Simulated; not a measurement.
# The first electron to leave Lr⁺

Lr⁺ stands in [Rn] 5f14 7s2. From which sub-shell is an electron easiest to take? Each removal is a run of its own. The parent's configuration is the lowest that an earlier search found at this level.

Program: a radial shooting solver on a logarithmic mesh, Libxc functionals. Level of theory: scalar-relativistic Kohn-Sham, LDA (Slater exchange, Perdew-Wang correlation), spin-polarised, spherical densities, finite nucleus; open shells are filled with parallel spins first. These are calculated values, not measurements, unless marked.

4 further runs of the same task are left out: 4 set aside as unsound or not needed.

### Step 1. What is computed

```
element            : lawrencium (Z = 103)
charge             : +1
electrons          : 102
configuration      : [Rn] 5f14 7s2
nuclear rms radius : 5.9465 fm
```

The outer shells:

Lr⁺
```
[Rn] core
5f [↑↓][↑↓][↑↓][↑↓][↑↓][↑↓][↑↓]
7s [↑↓]
```

In the logs a row gives level, spin channel, occupation and eigenvalue; Etot, Ekin, Encl (electron-nucleus), Eh (Hartree) and Exc are energies, all in hartree; err is the last residual, it the number of iterations.

### Step 2. The parent, Lr⁺

From an earlier run at this level the parent has E = -37474.029306 hartree and these outer levels (eV):

| level | occupation | energy (eV) |
| --- | --- | --- |
| 4f | 14 | -661.35 |
| 5s | 2 | -505.81 |
| 5p | 6 | -327.40 |
| 5d | 10 | -166.12 |
| 6s | 2 | -79.029 |
| 6p | 6 | -38.103 |
| 5f | 14 | -19.979 |
| 7s | 2 | -11.742 |

### Step 3. Remove 7s: [Rn] 5f14 7s1

Settings of this run:

```text
Z 103
configuration [Rn] 5f14 7s1
relativity scalar-relativistic
functional lda,pw
spin polarised
nucleus finite rms 5.9465 fm
c 137.035999084
```

Output:

```text
1s      1   1.0000       -5646.69612588
2s      1   1.0000       -1105.41341238
2p      1   3.0000        -876.17155875
3s      1   1.0000        -289.22021089
3p      1   3.0000        -227.15629381
3d      1   5.0000        -182.43575391
4s      1   1.0000         -78.72568212
4p      1   3.0000         -58.55217721
4d      1   5.0000         -41.51979199
4f      1   7.0000         -24.61765767
5s      1   1.0000         -18.90155451
5p      1   3.0000         -12.34516948
5d      1   5.0000          -6.41881162
5f      1   7.0000          -1.04839982
6s      1   1.0000          -3.21936671
6p      1   3.0000          -1.71391277
7s      1   1.0000          -0.69687048
1s      2   1.0000       -5646.69559350
2s      2   1.0000       -1105.41313404
2p      2   3.0000        -876.17132037
3s      2   1.0000        -289.22006937
3p      2   3.0000        -227.15616527
3d      2   5.0000        -182.43560816
4s      2   1.0000         -78.72540953
4p      2   3.0000         -58.55186120
4d      2   5.0000         -41.51945704
4f      2   7.0000         -24.61737085
5s      2   1.0000         -18.90121553
5p      2   3.0000         -12.34476049
5d      2   5.0000          -6.41816530
5f      2   7.0000          -1.04623294
6s      2   1.0000          -3.21713810
6p      2   3.0000          -1.70736082
7s      2   0.0000          -0.66440130
Etot -37473.481349597474
Ekin 46563.01527724522
Encl -97127.519915356
Eh 13654.998115247256
Exc -563.9748267339534
err 1.107448683740806e-08
it 16
```

E − E(parent) = 14.911 eV.

### Step 4. Remove 5f: [Rn] 5f13 7s2

Changes since step 3:

```diff
@@ -1,3 +1,3 @@
 Z 103
-configuration [Rn] 5f14 7s1
+configuration [Rn] 5f13 7s2
 relativity scalar-relativistic
```

Output:

```text
1s      1   1.0000       -5646.99443267
2s      1   1.0000       -1105.72505861
2p      1   3.0000        -876.48294952
3s      1   1.0000        -289.54780048
3p      1   3.0000        -227.48417775
3d      1   5.0000        -182.76274591
4s      1   1.0000         -79.04970172
4p      1   3.0000         -58.87533585
4d      1   5.0000         -41.84310624
4f      1   7.0000         -24.94345279
5s      1   1.0000         -19.22660257
5p      1   3.0000         -12.66672893
5d      1   5.0000          -6.73153778
5f      1   7.0000          -1.32116037
6s      1   1.0000          -3.45897387
6p      1   3.0000          -1.90065460
7s      1   1.0000          -0.75111019
1s      2   1.0000       -5646.99443804
2s      2   1.0000       -1105.72463319
2p      2   3.0000        -876.48251408
3s      2   1.0000        -289.54160630
3p      2   3.0000        -227.47759771
3d      2   5.0000        -182.75731475
4s      2   1.0000         -79.04513539
4p      2   3.0000         -58.87109018
4d      2   5.0000         -41.83841380
4f      2   7.0000         -24.93699681
5s      2   1.0000         -19.20860583
5p      2   3.0000         -12.64502803
5d      2   5.0000          -6.70783302
5f      2   6.0000          -1.29908108
6s      2   1.0000          -3.44051350
6p      2   3.0000          -1.88812000
7s      2   1.0000          -0.74889101
Etot -37473.01569111526
Ekin 46563.2122639446
Encl -97097.65226161719
Eh 13624.875902586431
Exc -563.4515960290998
err 1.580661356863632e-08
it 15
```

E − E(parent) = 27.582 eV.

### Step 5. Remove 6p: [Hg] 5f14 6p5 7s2

Changes since step 4:

```diff
@@ -1,3 +1,3 @@
 Z 103
-configuration [Rn] 5f13 7s2
+configuration [Hg] 5f14 6p5 7s2
 relativity scalar-relativistic
```

Output:

```text
1s      1   1.0000       -5646.89364834
2s      1   1.0000       -1105.60253285
2p      1   3.0000        -876.36125884
3s      1   1.0000        -289.40211173
3p      1   3.0000        -227.33817947
3d      1   5.0000        -182.61769036
4s      1   1.0000         -78.90803320
4p      1   3.0000         -58.73472084
4d      1   5.0000         -41.70229907
4f      1   7.0000         -24.79944900
5s      1   1.0000         -19.08483537
5p      1   3.0000         -12.52942552
5d      1   5.0000          -6.60485673
5f      1   7.0000          -1.23035902
6s      1   1.0000          -3.40286022
6p      1   3.0000          -1.87267563
7s      1   1.0000          -0.74855155
1s      2   1.0000       -5646.89149027
2s      2   1.0000       -1105.60129214
2p      2   3.0000        -876.35962483
3s      2   1.0000        -289.40100838
3p      2   3.0000        -227.33701367
3d      2   5.0000        -182.61655457
4s      2   1.0000         -78.90629481
4p      2   3.0000         -58.73285105
4d      2   5.0000         -41.70033588
4f      2   7.0000         -24.79760333
5s      2   1.0000         -19.08142423
5p      2   3.0000         -12.52586761
5d      2   5.0000          -6.59958183
5f      2   7.0000          -1.21763977
6s      2   1.0000          -3.38172797
6p      2   2.0000          -1.84857394
7s      2   1.0000          -0.74205934
Etot -37472.410240877034
Ekin 46561.996236150706
Encl -97107.61994494472
Eh 13636.894127097728
Exc -563.6806591807516
err 1.218329992704277e-08
it 15
```

E − E(parent) = 44.057 eV.

### Step 6. Remove 6s: [Xe] 4f14 5d10 5f14 6s1 6p6 7s2

Settings of this run:

```text
Z 103
configuration [Xe] 4f14 5d10 5f14 6s1 6p6 7s2
relativity scalar-relativistic
functional lda,pw
spin polarised
nucleus finite rms 5.9465 fm
c 137.035999084
```

Output:

```text
1s      1   1.0000       -5646.96774908
2s      1   1.0000       -1105.66998047
2p      1   3.0000        -876.42793804
3s      1   1.0000        -289.46607690
3p      1   3.0000        -227.40200368
3d      1   5.0000        -182.68156261
4s      1   1.0000         -78.97356859
4p      1   3.0000         -58.80046815
4d      1   5.0000         -41.76806101
4f      1   7.0000         -24.86471063
5s      1   1.0000         -19.15057686
5p      1   3.0000         -12.59566407
5d      1   5.0000          -6.67064168
5f      1   7.0000          -1.28556670
6s      1   1.0000          -3.44852314
6p      1   3.0000          -1.90033335
7s      1   1.0000          -0.75122813
1s      2   1.0000       -5646.96303060
2s      2   1.0000       -1105.66746216
2p      2   3.0000        -876.42564810
3s      2   1.0000        -289.46386178
3p      2   3.0000        -227.39982534
3d      2   5.0000        -182.67942051
4s      2   1.0000         -78.97038137
4p      2   3.0000         -58.79693037
4d      2   5.0000         -41.76427494
4f      2   7.0000         -24.86109135
5s      2   1.0000         -19.14441340
5p      2   3.0000         -12.58802431
5d      2   5.0000          -6.65907116
5f      2   7.0000          -1.26694315
6s      2   0.0000          -3.42206509
6p      2   3.0000          -1.87908699
7s      2   1.0000          -0.74864345
Etot -37470.87348816557
Ekin 46558.90635937742
Encl -97097.0819533632
Eh 13630.86394326068
Exc -563.5618374404621
err 1.5196273213417886e-08
it 15
```

E − E(parent) = 85.874 eV.

### Step 7. Ion rearranged (move 7s to 7p after a removal): [Rn] 5f14 7p1

Settings of this run:

```text
Z 103
configuration [Rn] 5f14 7p1
relativity scalar-relativistic
functional lda,pw
spin polarised
nucleus finite rms 5.9465 fm
c 137.035999084
```

Output:

```text
1s      1   1.0000       -5646.76435778
2s      1   1.0000       -1105.48112286
2p      1   3.0000        -876.23924829
3s      1   1.0000        -289.28759547
3p      1   3.0000        -227.22367452
3d      1   5.0000        -182.50314214
4s      1   1.0000         -78.79320008
4p      1   3.0000         -58.61969409
4d      1   5.0000         -41.58730004
4f      1   7.0000         -24.68512517
5s      1   1.0000         -18.96912485
5p      1   3.0000         -12.41277524
5d      1   5.0000          -6.48647239
5f      1   7.0000          -1.11538793
6s      1   1.0000          -3.28712112
6p      1   3.0000          -1.77765286
7p      1   1.0000          -0.47983697
1s      2   1.0000       -5646.76410844
2s      2   1.0000       -1105.48097955
2p      2   3.0000        -876.23905955
3s      2   1.0000        -289.28749100
3p      2   3.0000        -227.22356423
3d      2   5.0000        -182.50303054
4s      2   1.0000         -78.79301637
4p      2   3.0000         -58.61949402
4d      2   5.0000         -41.58709116
4f      2   7.0000         -24.68493699
5s      2   1.0000         -18.96881241
5p      2   3.0000         -12.41246645
5d      2   5.0000          -6.48602556
5f      2   7.0000          -1.11416239
6s      2   1.0000          -3.28557251
6p      2   3.0000          -1.77483844
7p      2   0.0000          -0.44792205
Etot -37473.22752925483
Ekin 46562.571889748586
Encl -97120.09074719522
Eh 13648.192625792864
Exc -563.9012976010555
err 1.8271905574233992e-08
it 15
```

E − E(parent) = 21.817 eV.

### Step 8. Ion rearranged (move 7s to 6d after a removal): [Rn] 5f14 6d1

Changes since step 7:

```diff
@@ -1,3 +1,3 @@
 Z 103
-configuration [Rn] 5f14 7p1
+configuration [Rn] 5f14 6d1
 relativity scalar-relativistic
```

Output:

```text
1s      1   1.0000       -5646.64079812
2s      1   1.0000       -1105.35595125
2p      1   3.0000        -876.11405484
3s      1   1.0000        -289.16354692
3p      1   3.0000        -227.09966428
3d      1   5.0000        -182.37892265
4s      1   1.0000         -78.66921262
4p      1   3.0000         -58.49565757
4d      1   5.0000         -41.46322389
4f      1   7.0000         -24.56119569
5s      1   1.0000         -18.84477936
5p      1   3.0000         -12.28799617
5d      1   5.0000          -6.36091063
5f      1   7.0000          -0.99118293
6s      1   1.0000          -3.16158774
6p      1   3.0000          -1.66222478
6d      1   1.0000          -0.55621307
1s      2   1.0000       -5646.64084760
2s      2   1.0000       -1105.35544176
2p      2   3.0000        -876.11360214
3s      2   1.0000        -289.16347512
3p      2   3.0000        -227.09959472
3d      2   5.0000        -182.37868754
4s      2   1.0000         -78.66889197
4p      2   3.0000         -58.49533856
4d      2   5.0000         -41.46284950
4f      2   7.0000         -24.56088552
5s      2   1.0000         -18.84416715
5p      2   3.0000         -12.28751758
5d      2   5.0000          -6.36033211
5f      2   7.0000          -0.98715308
6s      2   1.0000          -3.15531111
6p      2   3.0000          -1.64876567
6d      2   0.0000          -0.53197683
Etot -37473.37567281232
Ekin 46562.65048519551
Encl -97132.72620297197
Eh 13660.761019414382
Exc -564.0609744502378
err 1.2744473039088733e-08
it 16
```

E − E(parent) = 17.786 eV.

### Step 9. Summary of results

```
                                          case              final configuration  Δ-SCF (eV)  −ε of the level emptied (eV)
                                     remove 7s                    [Rn] 5f14 7s1      14.911                        11.742
ion rearranged (move 7s to 6d after a removal)                    [Rn] 5f14 6d1      17.786                             -
ion rearranged (move 7s to 7p after a removal)                    [Rn] 5f14 7p1      21.817                             -
                                     remove 5f                    [Rn] 5f13 7s2      27.582                        19.979
                                     remove 6p                [Hg] 5f14 6p5 7s2      44.057                        38.103
                                     remove 6s  [Xe] 4f14 5d10 5f14 6s1 6p6 7s2      85.874                        79.029
```

In words: Removal from 7s costs least (14.911 eV), ahead of 5f (27.582 eV). 7s is also the highest occupied level of the parent. NIST lists 14.54 eV (theoretical), between the same two configurations. 

Run times: 7 timed runs behind this took 0.37 to 0.38 s of wall time each (median 0.37 s), on one thread (processor not recorded).
